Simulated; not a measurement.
# BaTiO3 (R3m): band structure

Does BaTiO3 (R3m) have a gap, and where are its band edges? The task is a band structure, for BaTiO3 (R3m).

All numbers are computed with the Python package of the program. Level of theory: DFT PBEsol, plane waves, PAW.

## 1. Starting point

Symmetry: R3m, No. 160, trigonal system. Conventional cell: a = 5.655 Å, b = 5.655 Å, c = 6.955 Å, α = 90.00°, β = 90.00°, γ = 120.00°. Around Ba (site symmetry 3m) lie 12 O at 2.79 to 2.89 Å. Ti (site symmetry 3m) is surrounded by 6 O at 1.87 to 2.14 Å. O (site symmetry m) is surrounded by 2 Ti at 1.87 to 2.14 Å.

The script holds or builds the structure itself.

## 2. The script

batio3.py reads:

```python
# -*- coding: utf-8 -*-
"""Band structure of BaTiO3."""

import warnings

import dft as az
from ase import Atoms
from ase.io import write
import matplotlib.pyplot as plt
import numpy as np
from pymatgen.analysis.ewald import EwaldSummation
from pymatgen.core import Structure

params = {
    "kmesh": (6, 6, 6),
    "occupations": "fermi_dirac",
    "extra_bands": 6,
}


def main():
    warnings.simplefilter("ignore", az.DeckWarning)

    structure = (
        az.Lattice.of([2.827367, 1.632381, 2.318393], [-2.827367, 1.632381, 2.318393], [0.0, -3.264762, 2.318393])
        .atom("Ba", [0.0, 0.0, 0.0])
        .atom("Ti", [0.4845, 0.4845, 0.4845])
        .atom("O", [0.5086, 0.5086, 0.0175])
        .atom("O", [0.0175, 0.5086, 0.5086])
        .atom("O", [0.5086, 0.0175, 0.5086])
    )

    # vertices of the path, as fractions of the reciprocal vectors
    path = [
        ("H_0", (0.5, -0.49717, 0.49717)),
        ("L", (0.5, 0.0, 0.0)),
        ("G", (0.0, 0.0, 0.0)),
        ("S_0", (0.49859, -0.49859, 0.0)),
    ]
    setup = (
        structure.calculation()
        .functional(az.Functional.PBESOL)
        .kpoints(*params["kmesh"])  # sampling of the Brillouin zone
        .occupations(params["occupations"])  # smearing steadies the SCF of a metal
        .band_structure([point for _, point in path], intervals=8)
        .scf(extra_bands=params["extra_bands"])
        .bader_charges()
    )
    planned = setup.session().plan(threads=1)
    facts = planned.describe()
    print("plan:", facts["n_bands"], "bands,", len(facts["kpoints_frac"]), "k-points, plane waves", facts["n_pw_range"], "grid", facts["fft_dense"])
    out = planned.execute()
    summary = out.report

    for key in ("converged", "n_iterations", "n_electrons", "n_kpoints", "n_pw", "n_symmetry_ops", "free_energy_ev", "fermi_energy_ev"):
        print(f"{key:18s} {summary[key]}")

    final = Structure(out.lattice.cell_ang, [s.symbol for s in out.lattice.sites], [s.position_frac for s in out.lattice.sites])
    # point charges of the Bader values: a model, not a term of the DFT energy
    charges = [a.partial_charge_e for a in out.bader_charges().atoms]
    shift = sum(charges) / len(charges)
    ionic = final.copy()
    ionic.add_oxidation_state_by_site([q - shift for q in charges])
    print("Bader charges", [round(q, 3) for q in charges])
    print(f"point-charge energy {EwaldSummation(ionic).total_energy / len(ionic):.3f} eV/atom")

    image = Atoms([s.symbol for s in out.lattice.sites], positions=[s.position_ang for s in out.lattice.sites], cell=out.lattice.cell_ang, pbc=True)
    write("final.extxyz", image)

    bands = out.band_structure()
    fermi = bands.fermi_energy_ev
    print(f"zero of the bands: {fermi:.3f} eV, the Fermi level found on the SCF mesh")
    reciprocal = 2 * np.pi * np.linalg.inv(out.lattice.cell_ang).T
    steps = np.linalg.norm(np.diff(bands.kpoints_frac @ reciprocal, axis=0), axis=1)
    distance = np.concatenate([[0], np.cumsum(steps)])
    fig, ax = plt.subplots(figsize=(5, 4))
    for channel, colour in zip(bands.channels, ("C0", "C3")):
        ax.plot(distance, channel.eigenvalues_ev - fermi, colour, lw=1)
    ax.set_xticks(distance[::8], [label for label, _ in path])
    ax.set(ylim=(-6, 6), ylabel="E - E_F (eV)", xlim=(0, distance[-1]))
    ax.grid(axis="x")
    fig.savefig("bands.png", dpi=100)
    first = bands.channels[0].eigenvalues_ev - fermi
    near = np.argsort(np.abs(first.mean(axis=0)))[:4]
    for band in sorted(near):
        print(f"band {band + 1}: {first[:, band].min():.3f} to {first[:, band].max():.3f} eV")


if __name__ == "__main__":
    main()
```

## 3. The input behind the calls

The package turns the script's settings into the engine's input:

```yaml
crystal:
  lattice:
    - [2.827367, 1.632381, 2.318393]
    - [-2.827367, 1.632381, 2.318393]
    - [0.0, -3.264762, 2.318393]
  atoms:
    - { symbol: Ba, position: [0.0, 0.0, 0.0] }
    - { symbol: Ti, position: [0.4845, 0.4845, 0.4845] }
    - { symbol: O, position: [0.5086, 0.5086, 0.0175] }
    - { symbol: O, position: [0.0175, 0.5086, 0.5086] }
    - { symbol: O, position: [0.5086, 0.0175, 0.5086] }
kpoints:
  mp_grid:
    grid: [6, 6, 6]
  band_path:
    path:
      - [0.5, -0.49717, 0.49717]
      - [0.5, 0.0, 0.0]
      - [0.0, 0.0, 0.0]
      - [0.49859, -0.49859, 0.0]
    npoints: 8
hamiltonian:
  xc: pbesol
scf:
  n_extra_bands: 6
  occupations:
    method: fermi_dirac
output:
  bader: true
```

## 4. Launch

Command:

```bash
$ python batio3.py
```

What it wrote:

```text
plan: 26 bands, 32 k-points, plane waves [1237, 1270] grid [27, 27, 27]
converged          True
n_iterations       6
n_electrons        40.0
n_kpoints          32
n_pw               1237
n_symmetry_ops     6
free_energy_ev     -10027.478755944092
fermi_energy_ev    11.3220559626313
Bader charges [1.525, 2.179, -1.235, -1.235, -1.235]
point-charge energy -12.856 eV/atom
zero of the bands: 11.322 eV, the Fermi level found on the SCF mesh
band 18: -2.857 to -1.249 eV
band 19: -2.394 to -1.249 eV
band 20: -2.031 to -1.234 eV
band 21: 1.157 to 3.154 eV
```

Run time: 47 s. Hardware: 1 thread of Arm Neoverse V1, shared host; peak memory 0.51 GiB.

File final.extxyz afterwards:

```xyz
5
Lattice="2.8273669146550473 1.6323810492739332 2.318393 -2.8273669146550473 1.6323810492739332 2.318393 0.0 -3.264762098547866 2.318393" Properties=species:S:1:pos:R:3 pbc="T T T"
Ba       0.00000000       0.00000000       0.00000000
Ti       0.00000000       0.00000000       3.36978423
O        0.00000000       1.60332467       2.39884124
O       -1.38851989      -0.80166233       2.39884124
O        1.38851989      -0.80166233       2.39884124
```

## 5. Size and end state of the run

The report of the run holds:

```
                                                                  item         value
                                                     SCF cycles in all             6
                                                       k-points solved            32
                                                           plane waves          1237
                                                                 bands            26
                                                     valence electrons            40
                                                      free energy (eV)  -10027.47876
                                                      Fermi level (eV)        11.322
lowest empty less highest filled level on the mesh, by band count (eV)         2.391
```

## 6. Band structure

The run's results hold a band table, bands.tsv.

bands.tsv at the labelled points (eV, zero at the valence-band top; the bands nearest the gap):

| point | band 17 | band 18 | band 19 | band 20 | band 21 | band 22 | band 23 | band 24 |
| --- | --- | --- | --- | --- | --- | --- | --- | --- |
| H0 | -2.29 | -0.02 | -0.01 | 0.00 | 4.39 | 4.54 | 4.54 | 6.63 |
| L | -1.68 | -1.62 | -0.93 | -0.80 | 2.55 | 3.83 | 3.93 | 4.54 |
| Γ | -1.10 | -0.50 | -0.36 | -0.36 | 2.39 | 2.39 | 2.54 | 4.58 |
| S0 | -1.61 | -0.86 | -0.82 | -0.05 | 3.92 | 3.92 | 4.26 | 5.13 |

Highest filled and lowest empty level along the path:

```
distance (1/Å)  highest filled (eV)  lowest empty (eV)
          0.00                 0.00               4.39
          0.55                -0.51               3.56
          1.10                -0.80               2.55
          1.50                -0.59               2.48
          1.89                -0.36               2.39
          2.44                -0.46               3.01
          3.00                -0.05               3.92
```

## 7. Outcome

| quantity | value |
| --- | --- |
| free energy | -10027.4788 eV (-2005.4958 eV/atom) |
| Bader charges | Ba +1.53, Ti +2.18, O -1.23 e |
| gap on the path | 2.39 eV, indirect |
| valence top / conduction bottom | at H0 / at Γ |

**Reading.** Along this path the gap is 2.39 eV and indirect, from the valence top at H0 to the conduction bottom at Γ. No spin-orbit coupling was included, so the levels of the heavy atoms aren't split. Bader charges of up to 2.2 e point to polar bonding. Caveats:
- Spin is left out of this run.
- The computed bands are complete only to about 3.8 eV above the Fermi level.
- Only differences from the Fermi energy are physical; the zero of the scale is a convention.
- In a crystal with a gap the Fermi level's place inside it depends on smearing and mesh.
- Levels are Kohn-Sham eigenvalues on this mesh, without spin-orbit coupling.
